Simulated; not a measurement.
# ZrH₄ (singlet): correlated methods under varied settings, part 2 of 2

Gaussian basis; the settings change from run to run.

## Step 5: HF/def2-SVP

in.yaml reads:

```yaml
crystal:
  periodic: [false, false, false]
  atoms:
    - {symbol: Zr, position_ang: [0.000000, 0.028898, 0.000000]}
    - {symbol: H, position_ang: [0.462564, -0.653853, -1.752161]}
    - {symbol: H, position_ang: [0.462564, -0.653853, 1.752161]}
    - {symbol: H, position_ang: [-0.462564, -0.653853, -1.752161]}
    - {symbol: H, position_ang: [-0.462564, -0.653853, 1.752161]}
basis:
  gaussian: {orbitals: def2-SVP}
magnetization: {spin_polarized: true, initial_magnetization: 0}
hamiltonian: {xc: hf}
output: {forces: true, orbitals: {seedname: orbitals}}
```

Command:

```console
dft run in.yaml --threads 1 --pin off --events-out ev --progress --plain --max-ram 2393MiB
```

The program printed:

```text
Functional definition: HF
  name "HF"
  cite "Fock, Z. Phys. 61, 126 (1930) doi:10.1007/BF01340294"
  parent pbe
  exchange = exact_x
  correlation = 0
542 factors; integrals over basis functions are off by at most 9.0e-4 eV
mean field evaluation 1: about -1321.3160 eV, gradient 8.4e0 eV
mean field evaluation 2: about -1321.3190 eV, gradient 8.4e0 eV
mean field evaluation 4: about -1322.2858 eV, gradient 1.4e0 eV
mean field evaluation 8: about -1322.4066 eV, gradient 1.8e-1 eV
mean field evaluation 16: about -1322.5130 eV, gradient 7.4e-1 eV
mean field evaluation 32: about -1323.2086 eV, gradient 2.0e-5 eV
mean field evaluation 64: about -1323.1773 eV, gradient 1.3e-1 eV
mean field evaluation 96: about -1322.4098 eV, gradient 1.0e-5 eV
mean field evaluation 128: about -1323.1756 eV, gradient 6.1e-2 eV
mean field evaluation 160: about -1322.9853 eV, gradient 4.6e-1 eV
mean field evaluation 192: about -1320.8212 eV, gradient 8.8e0 eV
mean field evaluation 224: about -1322.3674 eV, gradient 1.5e0 eV
mean field evaluation 256: about -1323.2062 eV, gradient 9.0e-2 eV
mean field evaluation 288: about -1322.8894 eV, gradient 6.1e-1 eV
mean field evaluation 320: about -1322.4310 eV, gradient 1.0e0 eV
mean field evaluation 352: about -1323.1423 eV, gradient 1.3e0 eV
mean field evaluation 384: about -1322.1211 eV, gradient 5.9e-2 eV
mean field evaluation 416: about -1321.8934 eV, gradient 1.1e0 eV
mean field evaluation 448: about -1321.7606 eV, gradient 1.1e0 eV
mean field evaluation 480: about -1321.8351 eV, gradient 1.3e0 eV
mean field evaluation 512: about -1321.6913 eV, gradient 3.8e-1 eV
mean field evaluation 544: about -1323.1836 eV, gradient 2.2e-1 eV
mean field evaluation 576: about -1319.6795 eV, gradient 5.9e0 eV
mean field evaluation 608: about -1321.6004 eV, gradient 3.3e0 eV
mean field evaluation 640: about -1323.2043 eV, gradient 3.5e-1 eV
mean field evaluation 672: about -1319.1696 eV, gradient 7.1e0 eV
mean field -1323.20860962 eV, -48.6270195007 hartree, gradient 6.4e-8 eV, S^2 1.527638; 13 other end points of the search recorded, 0 dependent functions left out
the calculation of the forces begins
reference -1323.20860962 eV, -48.6270195007 hartree; 8, 8 occupied and 43, 43 virtual orbitals, 542 factors
WARN: the results are in doubt because the forces break the atoms' symmetry
Total energy: -1323.20860962 eV, -48.6270195007 hartree
Atom 0 at     0.000000     0.028898     0.000000 Å, force     0.000000     0.281611     0.000000 eV/Å
Atom 1 at     0.462564    -0.653853    -1.752161 Å, force    -0.471899     0.046699    -0.577377 eV/Å
Atom 2 at     0.462564    -0.653853     1.752161 Å, force    -0.548693    -0.187504     0.286488 eV/Å
Atom 3 at    -0.462564    -0.653853    -1.752161 Å, force     0.548693    -0.187504    -0.286488 eV/Å
Atom 4 at    -0.462564    -0.653853     1.752161 Å, force     0.471899     0.046699     0.577377 eV/Å
Dipole moment:     0.000000     0.147343    -0.000000 e Å
In doubt: the forces break the atoms' symmetry
```

It took 5.5 s on 1 thread of Arm Neoverse V1, shared host.

From the report: ⟨S²⟩ of the determinant 1.528 (pure singlet: 0.00). The determinant of HF (⟨S²⟩ 1.53) is far from a pure spin state, so its energy mixes those of several spin states; that is harmless only where they are near-degenerate. The program marks this result as in doubt; its last lines say why.

## Step 6: MP2 on UHF/def2-SVP

in.yaml, as its differences from that of step 5:

```diff
@@ -11,3 +11,2 @@
 magnetization: {spin_polarized: true, initial_magnetization: 0}
-hamiltonian: {xc: hf}
-output: {forces: true, orbitals: {seedname: orbitals}}
+correlation: {method: mp2, electrons: all}
```

Same command.

The program printed:

```text
Functional definition: HF
  name "HF"
  cite "Fock, Z. Phys. 61, 126 (1930) doi:10.1007/BF01340294"
  parent pbe
  exchange = exact_x
  correlation = 0
542 factors; integrals over basis functions are off by at most 9.0e-4 eV
mean field evaluation 1: about -1321.3160 eV, gradient 8.4e0 eV
mean field evaluation 2: about -1321.3190 eV, gradient 8.4e0 eV
mean field evaluation 4: about -1322.2858 eV, gradient 1.4e0 eV
mean field evaluation 8: about -1322.4066 eV, gradient 1.8e-1 eV
mean field evaluation 16: about -1322.5320 eV, gradient 8.3e-1 eV
mean field evaluation 32: about -1323.2086 eV, gradient 1.6e-5 eV
mean field evaluation 64: about -1323.1772 eV, gradient 1.3e-1 eV
mean field evaluation 96: about -1322.8454 eV, gradient 6.3e-5 eV
mean field evaluation 128: about -1321.9210 eV, gradient 2.7e-6 eV
mean field evaluation 160: about -1322.9766 eV, gradient 5.9e-6 eV
mean field evaluation 192: about -1323.1942 eV, gradient 1.6e-1 eV
mean field evaluation 224: about -1322.8446 eV, gradient 5.4e-1 eV
mean field evaluation 256: about -1323.0027 eV, gradient 1.1e-1 eV
mean field evaluation 288: about -1322.8457 eV, gradient 1.6e-4 eV
mean field evaluation 320: about -1322.8175 eV, gradient 3.6e-1 eV
mean field evaluation 352: about -1323.1415 eV, gradient 5.2e-1 eV
mean field evaluation 384: about -1323.2085 eV, gradient 4.9e-2 eV
mean field evaluation 416: about -1322.9778 eV, gradient 2.6e-1 eV
mean field evaluation 448: about -1322.8433 eV, gradient 9.5e-1 eV
mean field evaluation 480: about -1322.8456 eV, gradient 8.0e-2 eV
mean field evaluation 512: about -1322.0604 eV, gradient 9.5e-1 eV
mean field evaluation 544: about -1323.1934 eV, gradient 1.2e-1 eV
mean field evaluation 576: about -1323.1986 eV, gradient 4.2e-1 eV
mean field evaluation 608: about -1323.1826 eV, gradient 1.6e-1 eV
mean field evaluation 640: about -1321.7743 eV, gradient 9.6e-1 eV
mean field evaluation 672: about -1322.9766 eV, gradient 1.9e-6 eV
mean field -1323.20860962 eV, -48.6270195007 hartree, gradient 2.6e-6 eV, S^2 1.527638; 37 other end points of the search recorded, 0 dependent functions left out
reference -1323.20860962 eV, -48.6270195007 hartree; 8, 8 occupied and 43, 43 virtual orbitals, 542 factors
second order -6.91434739 eV of doubles, -0.00000000 eV of singles
Total energy: -1330.12295701 eV, -48.8811170805 hartree
```

It took 9.5 s on 1 thread of Arm Neoverse V1, shared host.

From the report: ⟨S²⟩ of the determinant 1.528 (pure singlet: 0.00). The determinant of MP2 (⟨S²⟩ 1.53) is far from a pure spin state, so its energy mixes those of several spin states; that is harmless only where they are near-degenerate.

## Step 7: MP2 on RHF/def2-SVP

in.yaml, as its differences from that of step 6:

```diff
@@ -10,3 +10,3 @@
   gaussian: {orbitals: def2-SVP}
-magnetization: {spin_polarized: true, initial_magnetization: 0}
+magnetization: {spin_polarized: false}
 correlation: {method: mp2, electrons: all}
```

Same command.

The program printed:

```text
Functional definition: HF
  name "HF"
  cite "Fock, Z. Phys. 61, 126 (1930) doi:10.1007/BF01340294"
  parent pbe
  exchange = exact_x
  correlation = 0
542 factors; integrals over basis functions are off by at most 9.0e-4 eV
mean field evaluation 1: about -1321.3160 eV, gradient 1.2e1 eV
mean field evaluation 2: about -1321.3190 eV, gradient 1.2e1 eV
mean field evaluation 4: about -1322.2858 eV, gradient 2.0e0 eV
mean field evaluation 8: about -1322.4064 eV, gradient 2.6e-1 eV
mean field evaluation 16: about -1304.6288 eV, gradient 3.7e1 eV
mean field evaluation 32: about -1320.2470 eV, gradient 2.1e0 eV
mean field evaluation 64: about -1320.5111 eV, gradient 1.4e0 eV
mean field evaluation 96: about -1318.8936 eV, gradient 9.6e-1 eV
mean field evaluation 128: about -1321.8420 eV, gradient 5.3e-2 eV
mean field -1322.40983720 eV, -48.5976651556 hartree, gradient 2.8e-6 eV, S^2 0.000000; 11 other end points of the search recorded, 0 dependent functions left out; unrestricted orbitals would lower it
mean field evaluation 160: about -1322.5231 eV, gradient 2.9e0 eV
reference -1322.40983720 eV, -48.5976651556 hartree; 8, 8 occupied and 43, 43 virtual orbitals, 542 factors
second order -7.84897921 eV of doubles, -0.00000000 eV of singles
Total energy: -1330.25881641 eV, -48.8861098214 hartree
```

Run time: 1.5 s. Hardware: 1 thread of Arm Neoverse V1, shared host.

## Step 8: MP2 on RHF/def2-SVP

in.yaml, as its differences from that of step 7:

```diff
@@ -11,2 +11,3 @@
 magnetization: {spin_polarized: false}
-correlation: {method: mp2, electrons: all}
+correlation: {method: mp2, electrons: valence}
+output: {forces: true}
```

The command is unchanged.

The program printed:

```text
Functional definition: HF
  name "HF"
  cite "Fock, Z. Phys. 61, 126 (1930) doi:10.1007/BF01340294"
  parent pbe
  exchange = exact_x
  correlation = 0
542 factors; integrals over basis functions are off by at most 9.0e-4 eV
mean field evaluation 1: about -1321.3160 eV, gradient 1.2e1 eV
mean field evaluation 2: about -1321.3190 eV, gradient 1.2e1 eV
mean field evaluation 4: about -1322.2858 eV, gradient 2.0e0 eV
mean field evaluation 8: about -1322.4064 eV, gradient 2.6e-1 eV
mean field evaluation 16: about -1304.6288 eV, gradient 3.7e1 eV
mean field evaluation 32: about -1320.2470 eV, gradient 2.1e0 eV
mean field evaluation 64: about -1320.5111 eV, gradient 1.4e0 eV
mean field evaluation 96: about -1318.8936 eV, gradient 9.6e-1 eV
mean field evaluation 128: about -1321.8420 eV, gradient 5.3e-2 eV
mean field -1322.40983720 eV, -48.5976651556 hartree, gradient 2.8e-6 eV, S^2 0.000000; 11 other end points of the search recorded, 0 dependent functions left out; unrestricted orbitals would lower it
mean field evaluation 160: about -1322.5231 eV, gradient 2.9e0 eV
reference -1322.40983720 eV, -48.5976651556 hartree; 8, 8 occupied and 43, 43 virtual orbitals, 542 factors
second order -7.84897921 eV of doubles, -0.00000000 eV of singles
the calculation of the forces begins
Total energy: -1330.25881641 eV, -48.8861098214 hartree
Atom 0 at     0.000000     0.028898     0.000000 Å, force    -0.000000    -1.227220    -0.000000 eV/Å
Atom 1 at     0.462564    -0.653853    -1.752161 Å, force    -0.980525     0.306805    -0.123300 eV/Å
Atom 2 at     0.462564    -0.653853     1.752161 Å, force    -0.980525     0.306805     0.123300 eV/Å
Atom 3 at    -0.462564    -0.653853    -1.752161 Å, force     0.980525     0.306805    -0.123300 eV/Å
Atom 4 at    -0.462564    -0.653853     1.752161 Å, force     0.980525     0.306805     0.123300 eV/Å
Dipole moment:     0.000000    -0.000002     0.000000 e Å
```

Run time: 1.6 s. Hardware: 1 thread of Arm Neoverse V1, shared host.

## Step 9: The runs in one table

 † marks a result that the program doubts.

```tsv
level	correlated	functions	energy (eV)	time
CCSD on RHF/def2-SVP	outside noble gas	51	-1327.1038	5 s
BCCD/def2-TZVP (on r2SCAN orbitals, relativity set)	outside noble gas	64	-1327.7059	3.4 s
CCSD on RHF/def2-SVP	all	51	-1330.8733	6.5 s
HF/def2-SVP †		51	-1323.2086	5.5 s
MP2 on UHF/def2-SVP	all	51	-1330.1230	9.5 s
MP2 on RHF/def2-SVP	all	51	-1330.2588	1.5 s
MP2 on RHF/def2-SVP	valence	51	-1330.2588	1.6 s
```

## Step 10: Outcome

What follows sums up all 2 parts.

| quantity | value |
| --- | --- |
| runs | 7 |
| quickest | MP2 on RHF/def2-SVP, 1.5 s |
| slowest | MP2 on UHF/def2-SVP, 9.5 s |

In words: Total energies in different bases, with other cores or another treatment of relativity can't be set against each other. 
